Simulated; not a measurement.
**Be3Ir: energies, forces and stress near the listed structure**

Aim: see how energy, forces, stress and gap of Be3Ir answer to further strains and shifts, swapped elements, distortions that keep the symmetry. Nothing is relaxed unless a step says so.

Method: DFT PBEsol, scalar-relativistic, plane waves, PAW.

## Step 1: The system as given

Symmetry: I4/mmm, No. 139, tetragonal system. Conventional cell: a = 3.263 Å, b = 3.263 Å, c = 7.251 Å, α = 90.00°, β = 90.00°, γ = 90.00°. Be (site symmetry -4m2) has 8 Be at 2.31 to 2.44 Å and 4 Ir at 2.44 Å as nearest neighbours. Be (site symmetry 4/mmm) is surrounded by 4 Ir at 2.31 Å and 8 Be at 2.44 Å. Ir (site symmetry 4/mmm) has 12 Be at 2.31 to 2.44 Å as nearest neighbours.

Structure file:

```
CELL_PARAMETERS angstrom
-1.63161 1.63161 3.62557
1.63161 -1.63161 3.62557
1.63161 1.63161 -3.62557
ATOMIC_POSITIONS crystal
Be 0.75000 0.25000 0.50000
Be 0.25000 0.75000 0.50000
Be 0.50000 0.50000 0.00000
Ir 0.00000 0.00000 0.00000
```

The structure comes from the Materials Project (structure only).

## Step 2: A change within a subgroup

What differs from the listed cell: strain xx, yy, zz, yz, xz, xy = +6.4, +2.7, +4.2, +0.8, +0.0, +0.0 %; atoms moved by 0.06 Å root mean square, at most 0.08 Å.

input.yaml

```yaml
crystal:
  lattice:
    - [-1.7362104421, 1.7053856745, 3.7904442225]
    - [1.7362104421, -1.6444035486, 3.7630005751]
    - [1.7362104421, 1.6444035486, -3.7630005751]
  atoms:
    - { symbol: Be, position: [0.7687884018, 0.2604831552, 0.5083052465] }
    - { symbol: Be, position: [0.2285233203, 0.7465410573, 0.4819822631] }
    - { symbol: Be, position: [0.5014573186, 0.4925284273, 0.0089288913] }
    - { symbol: Ir, position: [0.0012309592, 0.0004473602, 0.0007835991] }
basis:
  ecutwfc: 420
kpoints:
  mp_grid: { grid: [16, 16, 16] }
hamiltonian:
  xc: pbesol
scf:
  occupations: { method: gaussian, width: 0.1 }
output:
  forces: true
  stress: true
  eigenvalues: true
```

Launch:

```bash
dft run input.yaml --threads 1 --pin off --max-ram 1331MiB --backend cpu --events-out ev --progress --plain --runs-dir out
```

Log, cut to the lines that bear on the results:

```text
Warning: RAYON_NUM_THREADS=1 ignored (pool sized by the plan → 1); use --threads N
[...]
Pseudopotentials: kind: paw
Pseudopotential: Be, paw, valence charge 2, recommended cutoff 420 eV (normal), Be.paw
Pseudopotential: Ir, paw, valence charge 17, recommended cutoff 420 eV (normal), Ir.paw
Functional definition: PBEsol
[...]
Crystal: 4 atoms, lattice volume = 43.927 Å³
Basis set: ecut = 420 eV, 853 PW (Γ), exchange–correlation on 64×60×60 points (8 copies of the dense FFT grid, shifted against one another)
Bands: 16, of which v1, the nominal top of the filled ones, is band 12 counted from 1 (11 counted from 0)
Symmetry: 2 space group operations
Space group: Cm (ITA 8), of the structure as read, at distance tolerance 3.5e-5 Å
k-points: 1098 of 4096 (time reversal used)
[...]
SCF iter   1: F=—  HF=-12071.410974 eV  |F-HF|=—  |Δ(HF+E_count)|=         —  Δρ=5.46e-3  dr2=1.73e-2  ethr=1.77e-3  ⟨swp⟩=5.1  Hψ=87812  notcnv=0
[...]
SCF iter   6: F=-12071.406599 eV  HF=-12071.406599 eV  |F-HF|=2.61e-9  |Δ(HF+E_count)|=   2.30e-8  Δρ=3.48e-6  dr2=5.52e-9  ethr=4.35e-10  ⟨swp⟩=5.3  Hψ=65375  notcnv=0
[...]
SCF converged after 6 iterations
Free energy (F): -12071.406599 eV
[...]
E sigma→0 (E₀):  -12071.403486 eV
Entropy (-TS):   -0.006226 eV (-1.556 meV/atom)
Fermi energy:    11.778647 eV
[...]
--- Forces (eV/Å), atoms counted from 1 ---
  atom   1  Be     0.00000000    -0.17493221    -0.40735899
  atom   2  Be     0.00000000     0.31790078     0.17131311
  atom   3  Be     0.00000000    -0.12812953     0.09235865
  atom   4  Ir     0.00000000    -0.01483852     0.14369164
[...]
--- Stress (GPa, compression-positive) ---
      -20.558203       0.000000       0.000000
        0.000000     -22.419364      -1.461117
        0.000000      -1.461116     -19.798165
  P = ⅓ Tr σ = -20.9252 GPa (-209.252 kbar)
--- Band table (eV; the first three rows and the last of 1098) ---
  k-point 0: bands = ["-80.1270", "-36.9937", "-36.9709", "-36.9572", "1.9750", "7.6425", "7.8944", "8.4726", "8.8800", "10.0379", "10.1123", "14.8059", "15.2551", "16.6090", "16.8481", "17.3134"]
[...]
```

It took 75 s on 1 thread of an Arm CPU, shared host; peak memory 1 GiB.

Sizes of the forces (eV/Å): Be1 0.44, Be2 0.36, Be3 0.16, Ir4 0.14.

## Step 3: A distortion that keeps the symmetry

The change: strain xx, yy, zz, yz, xz, xy = +4.7, +4.7, +1.7, +0.0, +0.0, +0.0 %.

input.yaml

```yaml
crystal:
  lattice:
    - [-1.7088646912, 1.7088646912, 3.6884759692]
    - [1.7088646912, -1.7088646912, 3.6884759692]
    - [1.7088646912, 1.7088646912, -3.6884759692]
  atoms:
    - { symbol: Be, position: [0.75, 0.25, 0.5] }
    - { symbol: Be, position: [0.25, 0.75, 0.5] }
    - { symbol: Be, position: [0.5, 0.5, 0.0] }
    - { symbol: Ir, position: [0.0, 0.0, 0.0] }
basis:
  ecutwfc: 420
kpoints:
  mp_grid: { grid: [18, 18, 18] }
hamiltonian:
  xc: pbesol
scf:
  occupations: { method: gaussian, width: 0.1 }
output:
  forces: true
  stress: true
  eigenvalues: true
```

Launch:

```bash
dft run input.yaml --threads 1 --pin off --max-ram 1331MiB --backend cpu --events-out ev --progress --plain --runs-dir out
```

Log, cut to the lines that bear on the results:

```text
Warning: RAYON_NUM_THREADS=1 ignored (pool sized by the plan → 1); use --threads N
[...]
Pseudopotentials: kind: paw
Pseudopotential: Be, paw, valence charge 2, recommended cutoff 420 eV (normal), Be.paw
Pseudopotential: Ir, paw, valence charge 17, recommended cutoff 420 eV (normal), Ir.paw
Functional definition: PBEsol
[...]
Crystal: 4 atoms, lattice volume = 43.085 Å³
Basis set: ecut = 420 eV, 837 PW (Γ), exchange–correlation on 60×60×60 points (8 copies of the dense FFT grid, shifted against one another)
Bands: 16, of which v1, the nominal top of the filled ones, is band 12 counted from 1 (11 counted from 0)
Symmetry: 16 space group operations
Space group: I4/mmm (ITA 139), of the structure as read, at distance tolerance 3.5e-5 Å
k-points: 480 of 5832
[...]
SCF iter   1: F=—  HF=-12071.537307 eV  |F-HF|=—  |Δ(HF+E_count)|=         —  Δρ=6.34e-3  dr2=2.32e-2  ethr=1.77e-3  ⟨swp⟩=5.1  Hψ=38226  notcnv=0
[...]
SCF converged after 6 iterations
Free energy (F): -12071.531553 eV
[...]
E sigma→0 (E₀):  -12071.528509 eV
Entropy (-TS):   -0.006088 eV (-1.522 meV/atom)
Fermi energy:    12.027762 eV
[...]
--- Forces (eV/Å), atoms counted from 1 ---
  atom   1  Be     0.00000000     0.00000000     0.00000000
  atom   2  Be    -0.00000000     0.00000000     0.00000000
  atom   3  Be     0.00000000     0.00000000    -0.00000000
  atom   4  Ir     0.00000000     0.00000000    -0.00000000
[...]
--- Stress (GPa, compression-positive) ---
      -20.877153       0.000000       0.000000
        0.000000     -20.877153       0.000000
        0.000000       0.000000     -15.369571
  P = ⅓ Tr σ = -19.0413 GPa (-190.413 kbar)
--- Band table (eV; the first three rows and the last of 480) ---
  k-point 0: bands = ["-79.8324", "-36.6916", "-36.6916", "-36.6754", "2.1503", "7.8644", "8.2502", "8.8096", "8.8096", "10.2779", "10.5828", "15.2769", "15.2769", "17.2186", "17.2186", "17.7878"]
[...]
```

Run time: 18 s. Hardware: 1 thread of an Arm CPU, shared host; peak memory 0.53 GiB.

## Step 4: Substitution of an element, cell strained: Ir → Au, first probe

What differs from the listed cell: Au takes all sites of Ir, and lengths are scaled by 0.993 as a first guess of the size; strain xx, yy, zz, yz, xz, xy = -2.7, -2.7, -2.7, +0.0, +0.0, +0.0 %.

input.yaml

```yaml
crystal:
  lattice:
    - [-1.5770847293, 1.5770847293, 3.5044168197]
    - [1.5770847293, -1.5770847293, 3.5044168197]
    - [1.5770847293, 1.5770847293, -3.5044168197]
  atoms:
    - { symbol: Be, position: [0.75, 0.25, 0.5] }
    - { symbol: Be, position: [0.25, 0.75, 0.5] }
    - { symbol: Be, position: [0.5, 0.5, 0.0] }
    - { symbol: Au, position: [0.0, 0.0, 0.0] }
basis:
  ecutwfc: 420
kpoints:
  mp_grid: { grid: [8, 8, 8] }
hamiltonian:
  xc: pbesol
scf:
  occupations: { method: gaussian, width: 0.1 }
output:
  forces: true
  stress: true
  eigenvalues: true
```

Launch:

```bash
dft run input.yaml --threads 1 --pin off --max-ram 1331MiB --backend cpu --events-out ev --progress --plain --runs-dir out
```

Log, cut to the lines that bear on the results:

```text
[...]
SCF converged after 6 iterations
Free energy (F): -13277.700083 eV
[...]
E sigma→0 (E₀):  -13277.698148 eV
Entropy (-TS):   -0.003872 eV (-0.968 meV/atom)
Fermi energy:    17.087239 eV
[...]
--- Forces (eV/Å), atoms counted from 1 ---
  atom   1  Be     0.00000000     0.00000000    -0.00000000
  atom   2  Be    -0.00000000    -0.00000000     0.00000000
  atom   3  Be     0.00000000    -0.00000000     0.00000000
  atom   4  Au     0.00000000     0.00000000     0.00000000
[...]
--- Stress (GPa, compression-positive) ---
       48.777759      -0.000000      -0.000000
       -0.000000      48.777759       0.000000
        0.000000       0.000000      19.751587
  P = ⅓ Tr σ = 39.1024 GPa (391.024 kbar)
--- Band table (eV; the first three rows and the last of 59) ---
  k-point 0: bands = ["-91.2503", "-42.6508", "-42.6335", "-42.6335", "4.1019", "8.3297", "8.8719", "9.5955", "9.5955", "10.6004", "13.3333", "19.1401", "19.1401", "20.5624", "20.5624", "21.8456", "21.9205"]
[...]
```

Wall time 2.5 s (1 thread of an Arm CPU, shared host); peak memory 0.32 GiB.

## Step 5: One element swapped, cell strained: Ir → Au

input.yaml: that of step 4 with these lines changed.

```diff
@@ -13,3 +13,3 @@
 kpoints:
-  mp_grid: { grid: [8, 8, 8] }
+  mp_grid: { grid: [18, 18, 18] }
 hamiltonian:
@@ -22 +22,2 @@
   eigenvalues: true
+  populations: true
```

Launch:

```bash
dft run input.yaml --threads 1 --pin off --max-ram 1331MiB --backend cpu --events-out ev --progress --plain --runs-dir out
```

Log, cut to the lines that bear on the results:

```text
Warning: RAYON_NUM_THREADS=1 ignored (pool sized by the plan → 1); use --threads N
[...]
Pseudopotentials: kind: paw
Pseudopotential: Be, paw, valence charge 2, recommended cutoff 420 eV (normal), Be.paw
Pseudopotential: Au, paw, valence charge 19, recommended cutoff 420 eV (normal), Au.paw
Functional definition: PBEsol
[...]
Crystal: 4 atoms, lattice volume = 34.865 Å³
Basis set: ecut = 420 eV, 687 PW (Γ), exchange–correlation on 60×60×60 points (8 copies of the dense FFT grid, shifted against one another)
Bands: 17, of which v1, the nominal top of the filled ones, is band 13 counted from 1 (12 counted from 0)
Symmetry: 16 space group operations
Space group: I4/mmm (ITA 139), of the structure as read, at distance tolerance 3.3e-5 Å
k-points: 480 of 5832
[...]
SCF iter   1: F=—  HF=-13277.700887 eV  |F-HF|=—  |Δ(HF+E_count)|=         —  Δρ=3.07e-3  dr2=1.55e-3  ethr=1.77e-3  ⟨swp⟩=5.2  Hψ=39382  notcnv=0
[...]
E sigma→0 (E₀):  -13277.699022 eV
Entropy (-TS):   -0.003571 eV (-0.893 meV/atom)
Fermi energy:    17.068959 eV
[...]
--- Forces (eV/Å), atoms counted from 1 ---
  atom   1  Be     0.00000000     0.00000000     0.00000000
  atom   2  Be    -0.00000000     0.00000000    -0.00000000
  atom   3  Be     0.00000000     0.00000000     0.00000000
  atom   4  Au     0.00000000     0.00000000     0.00000000
[...]
--- Stress (GPa, compression-positive) ---
       48.572461      -0.000000       0.000000
       -0.000000      48.572461       0.000000
       -0.000000       0.000000      20.147482
  P = ⅓ Tr σ = 39.0975 GPa (390.975 kbar)
--- Band table (eV; the first three rows and the last of 480) ---
  k-point 0: bands = ["-91.2468", "-42.6468", "-42.6314", "-42.6314", "4.1013", "8.3284", "8.8729", "9.5968", "9.5968", "10.5993", "13.3333", "19.1370", "19.1370", "20.5650", "20.5650", "21.8473", "21.9233"]
[...]
--- Löwdin populations: 4 sites ---
  site symbol       q [e]
     0     Be      1.1464
     1     Be      1.1464
     2     Be      1.1740
     3     Au     19.1138
  spilling = 0.096781 (of n_electrons = 25.000000)
```

Run time: 20 s. Hardware: 1 thread of an Arm CPU, shared host; peak memory 0.49 GiB.

By site:

```
atom  Löwdin electrons
 Be1              1.15
 Be2              1.15
 Be3              1.17
 Au4             19.11
```

The Löwdin counts miss 2.42 of the 25 electrons, which the atomic orbitals do not span, so they are no charges.

## Step 6: A change within a subgroup

Against the listed cell: strain xx, yy, zz, yz, xz, xy = +0.7, +0.7, +1.2, +1.0, -1.0, +0.8 %; atoms moved by 0.06 Å root mean square, at most 0.09 Å.

input.yaml

```yaml
crystal:
  lattice:
    - [-1.6649758267, 1.6649758267, 3.7027627344]
    - [1.5924643809, -1.5924643809, 3.6374984124]
    - [1.6924521062, 1.6199406604, -3.6701305734]
  atoms:
    - { symbol: Be, position: [0.7654644455, 0.2654644455, 0.530928891] }
    - { symbol: Be, position: [0.2460875701, 0.7460875701, 0.4921751403] }
    - { symbol: Be, position: [0.480901721, 0.480901721, -0.038196558] }
    - { symbol: Ir, position: [0.0075462634, 0.0075462634, 0.0150925267] }
basis:
  ecutwfc: 420
kpoints:
  mp_grid: { grid: [16, 16, 16] }
hamiltonian:
  xc: pbesol
scf:
  occupations: { method: gaussian, width: 0.1 }
output:
  forces: true
  stress: true
  eigenvalues: true
```

Launch:

```bash
dft run input.yaml --threads 1 --pin off --max-ram 1331MiB --backend cpu --events-out ev --progress --plain --runs-dir out
```

Log, cut to the lines that bear on the results:

```text
Warning: RAYON_NUM_THREADS=1 ignored (pool sized by the plan → 1); use --threads N
[...]
Pseudopotentials: kind: paw
Pseudopotential: Be, paw, valence charge 2, recommended cutoff 420 eV (normal), Be.paw
Pseudopotential: Ir, paw, valence charge 17, recommended cutoff 420 eV (normal), Ir.paw
Functional definition: PBEsol
[...]
Crystal: 4 atoms, lattice volume = 39.593 Å³
Basis set: ecut = 420 eV, 789 PW (Γ), exchange–correlation on 60×60×60 points (8 copies of the dense FFT grid, shifted against one another)
Bands: 16, of which v1, the nominal top of the filled ones, is band 12 counted from 1 (11 counted from 0)
Symmetry: 2 space group operations
Space group: C2 (ITA 5), of the structure as read, at distance tolerance 3.4e-5 Å
k-points: 1098 of 4096 (time reversal used)
[...]
SCF converged after 6 iterations
Free energy (F): -12071.749688 eV
[...]
E sigma→0 (E₀):  -12071.746415 eV
Entropy (-TS):   -0.006546 eV (-1.636 meV/atom)
Fermi energy:    13.456222 eV
[...]
--- Forces (eV/Å), atoms counted from 1 ---
  atom   1  Be    -0.30885828    -0.30885828    -0.00000000
  atom   2  Be     0.26972401     0.26972401     0.00000000
  atom   3  Be     0.59068312     0.59068312    -0.00000000
  atom   4  Ir    -0.55155785    -0.55155785     0.00000000
[...]
--- Stress (GPa, compression-positive) ---
       -4.929564      -1.589439       2.822656
       -1.589439      -4.929564      -2.822656
        2.822656      -2.822656      -7.232925
  P = ⅓ Tr σ = -5.6974 GPa (-56.974 kbar)
--- Band table (eV; the first three rows and the last of 1098) ---
  k-point 0: bands = ["-78.6093", "-35.4996", "-35.4920", "-35.4734", "2.9500", "8.6889", "9.0382", "9.9201", "9.9790", "11.4053", "11.4647", "16.9393", "16.9715", "18.6534", "18.8758", "19.4961"]
[...]
```

It took 67 s on 1 thread of an Arm CPU, shared host; peak memory 0.97 GiB.

Sizes of the forces (eV/Å): Be1 0.44, Be2 0.38, Be3 0.84, Ir4 0.78.

## Step 7: A change within the space group

What differs from the listed cell: strain xx, yy, zz, yz, xz, xy = +1.6, +1.6, -7.4, +0.0, +0.0, +0.0 %.

input.yaml

```yaml
crystal:
  lattice:
    - [-1.657142716, 1.657142716, 3.3560109902]
    - [1.657142716, -1.657142716, 3.3560109902]
    - [1.657142716, 1.657142716, -3.3560109902]
  atoms:
    - { symbol: Be, position: [0.75, 0.25, 0.5] }
    - { symbol: Be, position: [0.25, 0.75, 0.5] }
    - { symbol: Be, position: [0.5, 0.5, 0.0] }
    - { symbol: Ir, position: [0.0, 0.0, 0.0] }
basis:
  ecutwfc: 420
kpoints:
  mp_grid: { grid: [18, 18, 18] }
hamiltonian:
  xc: pbesol
scf:
  occupations: { method: gaussian, width: 0.1 }
output:
  forces: true
  stress: true
  eigenvalues: true
```

Launch:

```bash
dft run input.yaml --threads 1 --pin off --max-ram 1331MiB --backend cpu --events-out ev --progress --plain --runs-dir out
```

Log, cut to the lines that bear on the results:

```text
Warning: RAYON_NUM_THREADS=1 ignored (pool sized by the plan → 1); use --threads N
[...]
Pseudopotentials: kind: paw
Pseudopotential: Be, paw, valence charge 2, recommended cutoff 420 eV (normal), Be.paw
Pseudopotential: Ir, paw, valence charge 17, recommended cutoff 420 eV (normal), Ir.paw
Functional definition: PBEsol
[...]
Crystal: 4 atoms, lattice volume = 36.864 Å³
Basis set: ecut = 420 eV, 719 PW (Γ), exchange–correlation on 60×60×60 points (8 copies of the dense FFT grid, shifted against one another)
Bands: 16, of which v1, the nominal top of the filled ones, is band 12 counted from 1 (11 counted from 0)
Symmetry: 16 space group operations
Space group: I4/mmm (ITA 139), of the structure as read, at distance tolerance 3.3e-5 Å
k-points: 480 of 5832
[...]
SCF iter   1: F=—  HF=-12071.736777 eV  |F-HF|=—  |Δ(HF+E_count)|=         —  Δρ=6.88e-3  dr2=2.31e-2  ethr=1.77e-3  ⟨swp⟩=5.1  Hψ=38529  notcnv=0
[...]
SCF converged after 6 iterations
Free energy (F): -12071.729868 eV
[...]
E sigma→0 (E₀):  -12071.727006 eV
Entropy (-TS):   -0.005723 eV (-1.431 meV/atom)
Fermi energy:    14.646024 eV
[...]
--- Forces (eV/Å), atoms counted from 1 ---
  atom   1  Be     0.00000000     0.00000000     0.00000000
  atom   2  Be     0.00000000     0.00000000     0.00000000
  atom   3  Be    -0.00000000     0.00000000     0.00000000
  atom   4  Ir    -0.00000000     0.00000000     0.00000000
[...]
--- Stress (GPa, compression-positive) ---
        2.318725       0.000000       0.000000
        0.000000       2.318725       0.000000
        0.000000       0.000000      16.447011
  P = ⅓ Tr σ = 7.0282 GPa (70.282 kbar)
--- Band table (eV; the first three rows and the last of 480) ---
  k-point 0: bands = ["-77.4206", "-34.3299", "-34.3299", "-34.3297", "3.6896", "9.5388", "10.4518", "10.4732", "10.4732", "12.5034", "13.4337", "17.7805", "17.7805", "20.6429", "20.9008", "20.9008"]
[...]
```

Wall time 16 s (1 thread of an Arm CPU, shared host); peak memory 0.5 GiB.

(Part 1 of 2 ends here.)
